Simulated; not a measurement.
**AlH5OSi2: a spread of methods and bases**

How do the results and run time of AlH5OSi2 respond when the settings are drawn wide?

The runs use an electronic-structure code, Gaussian basis; the settings change from run to run.

## (1) The geometry

The geometry comes from an earlier relaxation with PBE0-D4 in a triple-zeta def2 set; it is a stationary point, not always the lowest conformer.

SMILES `[SiH3][SiH]1[O][AlH]1`, 9 atoms, charge 0, spin multiplicity 1.

Atoms are counted from 1 here; the program's logs count them from 0.

Bond lengths: Si1–Si2 2.339 Å, Si1–H5 1.489 Å, Si1–H6 1.488 Å, Si1–H7 1.490 Å, Si2–O3 1.697 Å, Si2–Al4 2.277 Å, Si2–H8 1.494 Å, O3–Al4 1.738 Å, Al4–H9 1.577 Å. Angles: Si2–Si1–H5 108.5°, Si2–Si1–H6 110.0°, Si2–Si1–H7 112.4°, H5–Si1–H6 108.7°, H5–Si1–H7 108.5°, H6–Si1–H7 108.6°, Si1–Si2–O3 115.9°, Si1–Si2–Al4 126.7°, Si1–Si2–H8 109.3°, O3–Si2–Al4 49.2°, O3–Si2–H8 113.4°, Al4–Si2–H8 123.7°, Si2–O3–Al4 83.0°, Si2–Al4–O3 47.7°, Si2–Al4–H9 177.5°, O3–Al4–H9 129.8°.

## (2) SPW92/6-31G*

This run has density fitting with def2-universal-jkfit.

Contents of in.yaml:

```yaml
crystal:
  periodic: [false, false, false]
  atoms:
    - {symbol: Si, position_ang: [-0.707678, 0.965594, -1.261976]}
    - {symbol: Si, position_ang: [0.139160, -0.828238, -0.022387]}
    - {symbol: O, position_ang: [1.594514, -0.538771, 0.800977]}
    - {symbol: Al, position_ang: [0.614767, -0.838998, 2.204150]}
    - {symbol: H, position_ang: [-2.092022, 0.629643, -1.696109]}
    - {symbol: H, position_ang: [-0.756087, 2.189348, -0.417037]}
    - {symbol: H, position_ang: [0.110549, 1.255407, -2.472636]}
    - {symbol: H, position_ang: [0.175912, -2.048435, -0.883345]}
    - {symbol: H, position_ang: [1.009385, -0.831849, 3.731364]}
basis:
  gaussian: {orbitals: "6-31G*", fitting: {mean_field: def2-universal-jkfit}}
hamiltonian: {xc: {name: SPW92}}
```

On the command line:

```
dft run in.yaml --threads 2 --pin off --events-out ev --progress --plain --max-ram 4352MiB
```

Output:

```text
Functional definition: SPW92
  name "SPW92"
  cite "Dirac, Proc. Camb. Phil. Soc. 26, 376 (1930) doi:10.1017/S0305004100016108"
  cite "Slater, Phys. Rev. 81, 385 (1951) doi:10.1103/PhysRev.81.385"
  cite "Perdew & Wang, Phys. Rev. B 45, 13244 (1992) doi:10.1103/PhysRevB.45.13244"
  exchange = slater_x
  correlation = pw_c
551 factors; integrals over basis functions are off by at most 8.3e-2 eV
mean field evaluation 1: about -24363.5366 eV, gradient 6.4e1 eV
mean field evaluation 2: about -24213.8259 eV, gradient 2.0e2 eV
mean field evaluation 4: about -24371.5809 eV, gradient 1.2e1 eV
mean field evaluation 8: about -24372.0634 eV, gradient 2.0e-1 eV
mean field evaluation 16: about -24372.0644 eV, gradient 3.5e-5 eV
mean field -24372.06438482 eV, -895.6568461635 hartree, gradient 3.5e-5 eV, S^2 0.000000; 0 other end points of the search recorded, 0 dependent functions left out
reference -24372.06443201 eV, -895.6568478977 hartree; 27, 27 occupied and 55, 55 virtual orbitals, 551 factors
Total energy: -24372.06443201 eV, -895.6568478977 hartree
```

Wall time 0.55 s (2 threads of Arm Neoverse V2, shared host).

## (3) wB97/def2-SVP

Set apart from the defaults: density fitting with cc-pVTZ-jkfit.

Edit in.yaml of step 2 so:

```diff
@@ -13,3 +13,3 @@
 basis:
-  gaussian: {orbitals: "6-31G*", fitting: {mean_field: def2-universal-jkfit}}
-hamiltonian: {xc: {name: SPW92}}
+  gaussian: {orbitals: def2-SVP, fitting: {mean_field: cc-pVTZ-jkfit}}
+hamiltonian: {xc: {name: wB97}}
```

Same command.

Output:

```text
Functional definition: wB97
  name "wB97"
  cite "Chai & Head-Gordon, J. Chem. Phys. 128, 084106 (2008) doi:10.1063/1.2834918"
  cite "Becke, J. Chem. Phys. 107, 8554 (1997) doi:10.1063/1.475007"
  parameter omega = 0.4/bohr
  parameter cx1 = 1.13116
  parameter cx2 = -2.74915
  parameter cx3 = 12.0900
  parameter cx4 = -5.71642
  parameter css1 = -2.55352
  parameter css2 = 11.8926
  parameter css3 = -26.9452
  parameter css4 = 17.0927
  parameter cos1 = 3.99051
  parameter cos2 = -17.0066
  parameter cos3 = 1.07292
  parameter cos4 = 8.88211
  # The coefficients of nought are those of the uniform gas.
  exchange = spin_sum(e_x_unif_sr(omega)*poly(b97_u_x, 1, cx1, cx2, cx3, cx4)) + exact_x_lr(omega)
  correlation = spin_sum(e_c_pw_same_spin*poly(b97_u_same, 1, css1, css2, css3, css4))
      + integral(e_c_pw_opposite_spin*poly(b97_u_opposite, 1, cos1, cos2, cos3, cos4))
592 factors; integrals over basis functions are off by at most 1.4e-1 eV
592 factors; integrals over basis functions are off by at most 8.8e-5 eV
mean field evaluation 1: about -24464.8890 eV, gradient 5.4e1 eV
mean field evaluation 2: about -24457.8805 eV, gradient 8.3e1 eV
mean field evaluation 4: about -24470.8749 eV, gradient 6.0e-1 eV
mean field evaluation 8: about -24470.8812 eV, gradient 1.9e-2 eV
mean field -24470.88119589 eV, -899.2882969900 hartree, gradient 5.2e-5 eV, S^2 0.000000; 0 other end points of the search recorded, 0 dependent functions left out
reference -24470.88118403 eV, -899.2882965539 hartree; 27, 27 occupied and 66, 66 virtual orbitals, 592 factors
Total energy: -24470.88118403 eV, -899.2882965539 hartree
```

Wall time 3.2 s (2 threads of Arm Neoverse V2, shared host).

## (4) BHLYP/def2-mTZVPP

Options: atoms shaken by 0.03 Å, density fitting with def2-universal-jkfit, a grid of angular degree 23, D3(BJ) dispersion, relativity set to none, the search for lower states set to full.

Contents of in.yaml:

```yaml
crystal:
  periodic: [false, false, false]
  atoms:
    - {symbol: Si, position_ang: [-0.719816, 0.942151, -1.224100]}
    - {symbol: Si, position_ang: [0.134861, -0.809117, -0.096912]}
    - {symbol: O, position_ang: [1.587533, -0.604569, 0.854462]}
    - {symbol: Al, position_ang: [0.636650, -0.777272, 2.209573]}
    - {symbol: H, position_ang: [-2.077668, 0.555195, -1.715163]}
    - {symbol: H, position_ang: [-0.742707, 2.139668, -0.425557]}
    - {symbol: H, position_ang: [0.113488, 1.235311, -2.503963]}
    - {symbol: H, position_ang: [0.211171, -2.043596, -0.842856]}
    - {symbol: H, position_ang: [1.025483, -0.833038, 3.761120]}
basis:
  gaussian: {orbitals: def2-mTZVPP, fitting: {mean_field: def2-universal-jkfit}, final_grid: {core_spheres: 8, valence_spheres: 7, degree: 23}}
hamiltonian: {xc: {name: BHLYP}, dispersion: d3bj, pseudopotentials: {relativity: none}}
scf: {lower_state_search: full}
output: {forces: true}
```

The command is unchanged.

Output:

```text
Functional definition: BHLYP
  name "BHLYP"
  cite "Becke, J. Chem. Phys. 98, 1372 (1993) doi:10.1063/1.464304"
  cite "Becke, Phys. Rev. A 38, 3098 (1988) doi:10.1103/PhysRevA.38.3098"
  cite "Lee, Yang & Parr, Phys. Rev. B 37, 785 (1988) doi:10.1103/PhysRevB.37.785"
  parameter a = 0.5
  exchange = (1 - a)*b88_x + a*exact_x
  correlation = lyp_c
551 factors; integrals over basis functions are off by at most 8.8e-1 eV
mean field evaluation 1: about -24474.5068 eV, gradient 5.9e1 eV
mean field evaluation 2: about -24474.5071 eV, gradient 5.9e1 eV
mean field evaluation 4: about -24480.7655 eV, gradient 5.8e0 eV
mean field evaluation 8: about -24480.8572 eV, gradient 1.0e-1 eV
mean field evaluation 16: about -24480.8573 eV, gradient 3.2e-5 eV
mean field -24480.85728958 eV, -899.6549116711 hartree, gradient 3.2e-5 eV, S^2 0.000000; 0 other end points of the search recorded, 0 dependent functions left out
the calculation of the forces begins
reference -24480.85749272 eV, -899.6549191363 hartree; 27, 27 occupied and 98, 98 virtual orbitals, 551 factors
Total energy: -24481.19062569 eV, -899.6671615471 hartree
Atom 0 at    -0.719816     0.942151    -1.224100 Å, force     0.335718     0.268377    -2.364229 eV/Å
Atom 1 at     0.134861    -0.809117    -0.096912 Å, force     1.070670    -0.409613     2.562781 eV/Å
Atom 2 at     1.587533    -0.604569     0.854462 Å, force     0.225537     0.316343    -1.916102 eV/Å
Atom 3 at     0.636650    -0.777272     2.209573 Å, force    -0.956415    -0.337967     0.962296 eV/Å
Atom 4 at    -2.077668     0.555195    -1.715163 Å, force     0.269294     0.147156     0.287784 eV/Å
Atom 5 at    -0.742707     2.139668    -0.425557 Å, force    -0.121204     0.475792     0.405845 eV/Å
Atom 6 at     0.113488     1.235311    -2.503963 Å, force    -0.642809    -0.143687     0.992799 eV/Å
Atom 7 at     0.211171    -2.043596    -0.842856 Å, force    -0.035665    -0.378471    -0.456333 eV/Å
Atom 8 at     1.025483    -0.833038     3.761120 Å, force    -0.145125     0.062071    -0.474841 eV/Å
Dipole moment:    -0.260630     0.004440     0.191304 e Å
```

Wall time 1.1 s (2 threads of Arm Neoverse V2, shared host).

Largest force 2.807 eV/Å, dipole 1.55 D.

## (5) revPBE0/x2c-TZVPPall

Options: atoms shaken by 0.03 Å, D3(BJ) with three-body dispersion.

Contents of in.yaml:

```yaml
crystal:
  periodic: [false, false, false]
  atoms:
    - {symbol: Si, position_ang: [-0.768313, 0.948701, -1.235683]}
    - {symbol: Si, position_ang: [0.123242, -0.849280, -0.041712]}
    - {symbol: O, position_ang: [1.622611, -0.584836, 0.806094]}
    - {symbol: Al, position_ang: [0.600511, -0.846351, 2.205517]}
    - {symbol: H, position_ang: [-2.122909, 0.673884, -1.690669]}
    - {symbol: H, position_ang: [-0.822919, 2.207617, -0.367881]}
    - {symbol: H, position_ang: [0.131513, 1.236771, -2.473328]}
    - {symbol: H, position_ang: [0.143600, -2.097426, -0.939809]}
    - {symbol: H, position_ang: [0.986677, -0.882402, 3.719545]}
basis:
  gaussian: {orbitals: x2c-TZVPPall}
hamiltonian: {xc: {name: revPBE0}, dispersion: d3bjatm}
output: {forces: true}
```

The command is unchanged.

Output:

```text
Functional definition: revPBE0
  name "revPBE0"
  cite "Zhang & Yang, Phys. Rev. Lett. 80, 890 (1998) doi:10.1103/PhysRevLett.80.890"
  cite "Adamo & Barone, J. Chem. Phys. 110, 6158 (1999) doi:10.1063/1.478522"
  cite "Perdew, Burke & Ernzerhof, Phys. Rev. Lett. 77, 3865 (1996) doi:10.1103/PhysRevLett.77.3865"
  parameter a = 0.25
  parameter kappa = 1.245
  parameter beta = 0.06672455060314922
  exchange = (1 - a)*pbe_x(kappa = kappa, mu = beta*pi^2/3) + a*exact_x
  correlation = pbe_c(beta = beta)
1336 factors; their error is unknown
mean field evaluation 1: about -24516.7070 eV, gradient 6.2e1 eV
mean field evaluation 2: about -24443.9066 eV, gradient 1.8e2 eV
mean field evaluation 4: about -24523.5910 eV, gradient 5.4e0 eV
mean field evaluation 8: about -24523.6833 eV, gradient 1.8e-1 eV
mean field evaluation 16: about -24523.7316 eV, gradient 1.1e-4 eV
mean field -24523.73160290 eV, -901.2305136242 hartree, gradient 1.8e-5 eV, S^2 0.000000; 0 other end points of the search recorded, 0 dependent functions left out
the calculation of the forces begins
reference -24523.73165124 eV, -901.2305154008 hartree; 27, 27 occupied and 200, 200 virtual orbitals, 1336 factors
Total energy: -24524.14139761 eV, -901.2455733020 hartree
Relativity: scalar
Atom 0 at    -0.768313     0.948701    -1.235683 Å, force     1.230600     0.965421    -0.311687 eV/Å
Atom 1 at     0.123242    -0.849280    -0.041712 Å, force     0.560249    -0.537519     0.343287 eV/Å
Atom 2 at     1.622611    -0.584836     0.806094 Å, force    -0.857782    -0.055879    -0.309966 eV/Å
Atom 3 at     0.600511    -0.846351     2.205517 Å, force     0.111896    -0.061279    -0.546916 eV/Å
Atom 4 at    -2.122909     0.673884    -1.690669 Å, force    -0.545097    -0.221013    -0.188213 eV/Å
Atom 5 at    -0.822919     2.207617    -0.367881 Å, force     0.083291    -0.566945    -0.357698 eV/Å
Atom 6 at     0.131513     1.236771    -2.473328 Å, force    -0.623315    -0.112861     0.758434 eV/Å
Atom 7 at     0.143600    -2.097426    -0.939809 Å, force     0.018376     0.570704     0.404432 eV/Å
Atom 8 at     0.986677    -0.882402     3.719545 Å, force     0.021782     0.019371     0.208325 eV/Å
Dipole moment:    -0.241900    -0.063933     0.284169 e Å
```

It took 5.5 s on 2 threads of Arm Neoverse V2, shared host; peak memory 0.61 GiB.

Largest force 1.595 eV/Å, dipole 1.82 D.

## (6) wB97M-V/6-31G

This run has multiplicity 3, restricted open-shell orbitals, a point charge of 0.50 e beside it.

Contents of in.yaml:

```yaml
crystal:
  periodic: [false, false, false]
  atoms:
    - {symbol: Si, position_ang: [-0.707678, 0.965594, -1.261976]}
    - {symbol: Si, position_ang: [0.139160, -0.828238, -0.022387]}
    - {symbol: O, position_ang: [1.594514, -0.538771, 0.800977]}
    - {symbol: Al, position_ang: [0.614767, -0.838998, 2.204150]}
    - {symbol: H, position_ang: [-2.092022, 0.629643, -1.696109]}
    - {symbol: H, position_ang: [-0.756087, 2.189348, -0.417037]}
    - {symbol: H, position_ang: [0.110549, 1.255407, -2.472636]}
    - {symbol: H, position_ang: [0.175912, -2.048435, -0.883345]}
    - {symbol: H, position_ang: [1.009385, -0.831849, 3.731364]}
basis:
  gaussian: {orbitals: 6-31G, point_charges: [{charge: 0.50, position_ang: [6.280, 0.286, -0.325]}]}
magnetization: {spin_polarized: false, initial_magnetization: 2}
hamiltonian: {xc: {name: wB97M-V}}
```

The command is unchanged.

Output:

```text
Functional definition: wB97M-V
  name "wB97M-V"
  cite "Mardirossian & Head-Gordon, J. Chem. Phys. 144, 214110 (2016) doi:10.1063/1.4952647"
  cite "Becke, J. Chem. Phys. 107, 8554 (1997) doi:10.1063/1.475007"
  cite "Vydrov & Van Voorhis, J. Chem. Phys. 133, 244103 (2010) doi:10.1063/1.3521275"
  # Of w^i u^j: cxij and so on, Table III.
  parameter omega = 0.3/bohr
  parameter cx = 0.15
  parameter cx01 = 1.007
  parameter cx10 = 0.259
  parameter css00 = 0.443
  parameter css04 = -1.437
  parameter css10 = -4.535
  parameter css20 = -3.390
  parameter css43 = 4.278
  parameter cos00 = 1.000
  parameter cos10 = 1.358
  parameter cos20 = 2.924
  parameter cos21 = -8.812
  parameter cos60 = -1.390
  parameter cos61 = 9.142
  parameter b = 6.0
  parameter c = 0.01
  gx(w, u) = 1 - cx + cx01*u + cx10*w
  gss(w, u) = css00 + css04*u^4 + css10*w + css20*w^2 + css43*w^4*u^3
  gos(w, u) = cos00 + cos10*w + (cos20 + cos21*u)*w^2 + (cos60 + cos61*u)*w^6
  exchange = spin_sum(e_x_unif_sr(omega)*gx(b97_w, b97_u_x)) + cx*exact_x_sr(omega) + exact_x_lr(omega)
  correlation = spin_sum(e_c_pw_mod_same_spin*gss(b97_w, b97_u_same))
      + integral(e_c_pw_mod_opposite_spin*gos(b97_w_opposite, b97_u_opposite)) + vv10(b, c)
653 factors; integrals over basis functions are off by at most 1.8e-4 eV
300 factors; integrals over basis functions are off by at most 4.2e-6 eV
mean field evaluation 1: about -24464.1736 eV, gradient 5.2e1 eV
mean field evaluation 2: about -24464.2450 eV, gradient 5.2e1 eV
mean field evaluation 4: about -24470.8173 eV, gradient 4.5e0 eV
mean field evaluation 8: about -24471.0060 eV, gradient 4.7e-1 eV
mean field evaluation 16: about -24471.0150 eV, gradient 1.0e-2 eV
mean field evaluation 32: about -24471.0150 eV, gradient 2.0e-5 eV
mean field -24471.01501412 eV, -899.2932147191 hartree, gradient 2.0e-5 eV, S^2 2.000000; 2 other end points of the search recorded, 0 dependent functions left out
reference -24471.01507213 eV, -899.2932168511 hartree; 28, 26 occupied and 30, 32 virtual orbitals, 653 factors
Total energy: -24471.01507213 eV, -899.2932168511 hartree
```

Run time: 21 s. Hardware: 2 threads of Arm Neoverse V2, shared host.

## (7) HSE06/def2-mTZVPP

Options: a point charge of 1.00 e beside it, relativity set to scalar.

Edit in.yaml of step 6 so:

```diff
@@ -13,4 +13,4 @@
 basis:
-  gaussian: {orbitals: 6-31G, point_charges: [{charge: 0.50, position_ang: [6.280, 0.286, -0.325]}]}
-magnetization: {spin_polarized: false, initial_magnetization: 2}
-hamiltonian: {xc: {name: wB97M-V}}
+  gaussian: {orbitals: def2-mTZVPP, point_charges: [{charge: 1.00, position_ang: [4.758, 0.924, 0.987]}]}
+hamiltonian: {xc: {name: HSE06}, pseudopotentials: {relativity: scalar}}
+output: {forces: true}
```

Same command.

Output:

```text
Functional definition: HSE06
  name "HSE06"
  cite "Heyd, Scuseria & Ernzerhof, J. Chem. Phys. 118, 8207 (2003) doi:10.1063/1.1564060"
  cite "Krukau, Vydrov, Izmaylov & Scuseria, J. Chem. Phys. 125, 224106 (2006) doi:10.1063/1.2404663"
  cite "Heyd & Scuseria, J. Chem. Phys. 120, 7274 (2004) doi:10.1063/1.1668634"
  cite "Ernzerhof & Perdew, J. Chem. Phys. 109, 3313 (1998) doi:10.1063/1.476928"
  cite "Perdew, Burke & Ernzerhof, Phys. Rev. Lett. 77, 3865 (1996) doi:10.1103/PhysRevLett.77.3865"
  parent pbe
  parameter a = 0.25
  parameter omega = 0.11/bohr
  # The whole range is PBE's own exchange, as in plane waves. The composition of these papers is wPBEh.
  exchange = pbe_x - a*pbe_x_sr(omega) + a*exact_x_sr(omega)
  correlation = pbe_c
1153 factors; integrals over basis functions are off by at most 1.5e-3 eV
125 factors; integrals over basis functions are off by at most 4.4e-7 eV
mean field evaluation 1: about -24503.3370 eV, gradient 6.7e1 eV
mean field evaluation 2: about -24396.9314 eV, gradient 1.9e2 eV
mean field evaluation 4: about -24511.5074 eV, gradient 6.6e0 eV
mean field evaluation 8: about -24511.6933 eV, gradient 6.8e-1 eV
mean field evaluation 16: about -24511.6947 eV, gradient 5.4e-5 eV
mean field -24511.69473863 eV, -900.7881670213 hartree, gradient 1.2e-5 eV, S^2 0.000000; 0 other end points of the search recorded, 0 dependent functions left out
the calculation of the forces begins
reference -24511.69479200 eV, -900.7881689826 hartree; 27, 27 occupied and 98, 98 virtual orbitals, 1153 factors
Total energy: -24511.69479200 eV, -900.7881689826 hartree
Relativity: scalar
Atom 0 at    -0.707678     0.965594    -1.261976 Å, force    -0.183474     0.143041    -0.090225 eV/Å
Atom 1 at     0.139160    -0.828238    -0.022387 Å, force    -0.767972    -0.177888    -0.456751 eV/Å
Atom 2 at     1.594514    -0.538771     0.800977 Å, force     1.534281     0.460350     0.067780 eV/Å
Atom 3 at     0.614767    -0.838998     2.204150 Å, force    -0.679973    -0.270283     0.415472 eV/Å
Atom 4 at    -2.092022     0.629643    -1.696109 Å, force     0.089500    -0.026417     0.045939 eV/Å
Atom 5 at    -0.756087     2.189348    -0.417037 Å, force     0.044194    -0.030332     0.004149 eV/Å
Atom 6 at     0.110549     1.255407    -2.472636 Å, force     0.038605    -0.034254     0.048505 eV/Å
Atom 7 at     0.175912    -2.048435    -0.883345 Å, force     0.084984     0.031866     0.094084 eV/Å
Atom 8 at     1.009385    -0.831849     3.731364 Å, force     0.143984     0.062763    -0.053973 eV/Å
Dipole moment:    -0.554625    -0.142279     0.201262 e Å
```

It took 2.9 s on 2 threads of Arm Neoverse V2, shared host.

Largest force 1.603 eV/Å, dipole 2.92 D.

## (8) wB97/6-31G*

Options: charge +1, multiplicity 2, atoms shaken by 0.03 Å, a grid of angular degree 23.

Contents of in.yaml:

```yaml
crystal:
  periodic: [false, false, false]
  atoms:
    - {symbol: Si, position_ang: [-0.667968, 0.997324, -1.189616]}
    - {symbol: Si, position_ang: [0.125641, -0.845953, 0.023884]}
    - {symbol: O, position_ang: [1.625264, -0.551946, 0.784836]}
    - {symbol: Al, position_ang: [0.559512, -0.839959, 2.189397]}
    - {symbol: H, position_ang: [-2.091262, 0.653727, -1.669584]}
    - {symbol: H, position_ang: [-0.742278, 2.211192, -0.392653]}
    - {symbol: H, position_ang: [0.091904, 1.260306, -2.506513]}
    - {symbol: H, position_ang: [0.207130, -2.056658, -0.880147]}
    - {symbol: H, position_ang: [1.069036, -0.804957, 3.753503]}
basis:
  gaussian: {orbitals: "6-31G*", final_grid: {core_spheres: 8, valence_spheres: 7, degree: 23}}
total_charge: 1
magnetization: {spin_polarized: true, initial_magnetization: 1}
hamiltonian: {xc: {name: wB97}}
output: {forces: true}
```

Launched as before.

Output:

```text
Functional definition: wB97
  name "wB97"
  cite "Chai & Head-Gordon, J. Chem. Phys. 128, 084106 (2008) doi:10.1063/1.2834918"
  cite "Becke, J. Chem. Phys. 107, 8554 (1997) doi:10.1063/1.475007"
  parameter omega = 0.4/bohr
  parameter cx1 = 1.13116
  parameter cx2 = -2.74915
  parameter cx3 = 12.0900
  parameter cx4 = -5.71642
  parameter css1 = -2.55352
  parameter css2 = 11.8926
  parameter css3 = -26.9452
  parameter css4 = 17.0927
  parameter cos1 = 3.99051
  parameter cos2 = -17.0066
  parameter cos3 = 1.07292
  parameter cos4 = 8.88211
  # The coefficients of nought are those of the uniform gas.
  exchange = spin_sum(e_x_unif_sr(omega)*poly(b97_u_x, 1, cx1, cx2, cx3, cx4)) + exact_x_lr(omega)
  correlation = spin_sum(e_c_pw_same_spin*poly(b97_u_same, 1, css1, css2, css3, css4))
      + integral(e_c_pw_opposite_spin*poly(b97_u_opposite, 1, cos1, cos2, cos3, cos4))
971 factors; their error is unknown
345 factors; integrals over basis functions are off by at most 2.3e-5 eV
mean field evaluation 1: about -24456.3201 eV, gradient 5.6e1 eV
mean field evaluation 2: about -24412.1301 eV, gradient 1.1e2 eV
mean field evaluation 4: about -24469.5891 eV, gradient 1.7e0 eV
mean field evaluation 8: about -24469.6441 eV, gradient 1.9e-1 eV
mean field evaluation 16: about -24469.5653 eV, gradient 1.7e-3 eV
mean field evaluation 32: about -24468.7210 eV, gradient 4.7e0 eV
mean field -24469.56525329 eV, -899.2399369912 hartree, gradient 7.0e-6 eV, S^2 0.758369; 2 other end points of the search recorded, 0 dependent functions left out
the calculation of the forces begins
reference -24469.56523952 eV, -899.2399364852 hartree; 27, 26 occupied and 55, 56 virtual orbitals, 971 factors
Total energy: -24469.56523952 eV, -899.2399364852 hartree
Atom 0 at    -0.667968     0.997324    -1.189616 Å, force    -1.494884     0.376699    -1.843731 eV/Å
Atom 1 at     0.125641    -0.845953     0.023884 Å, force     1.101828    -0.071804    -4.514933 eV/Å
Atom 2 at     1.625264    -0.551946     0.784836 Å, force    -2.088055    -0.591525     0.690164 eV/Å
Atom 3 at     0.559512    -0.839959     2.189397 Å, force     2.581725     0.417955     3.759134 eV/Å
Atom 4 at    -2.091262     0.653727    -1.669584 Å, force     0.880487    -0.022989     0.552548 eV/Å
Atom 5 at    -0.742278     2.211192    -0.392653 Å, force     0.155393     0.314450     0.502689 eV/Å
Atom 6 at     0.091904     1.260306    -2.506513 Å, force    -0.025355    -0.524081     1.133812 eV/Å
Atom 7 at     0.207130    -2.056658    -0.880147 Å, force    -0.296626     0.200356     0.709177 eV/Å
Atom 8 at     1.069036    -0.804957     3.753503 Å, force    -0.814513    -0.099061    -0.988860 eV/Å
Dipole moment:    -0.394207    -0.394608     0.768339 e Å
```

Run time: 4.5 s. Hardware: 2 threads of Arm Neoverse V2, shared host.

Largest force 4.648 eV/Å, ⟨S²⟩ 0.758.

(Continued in part 2 of 2.)
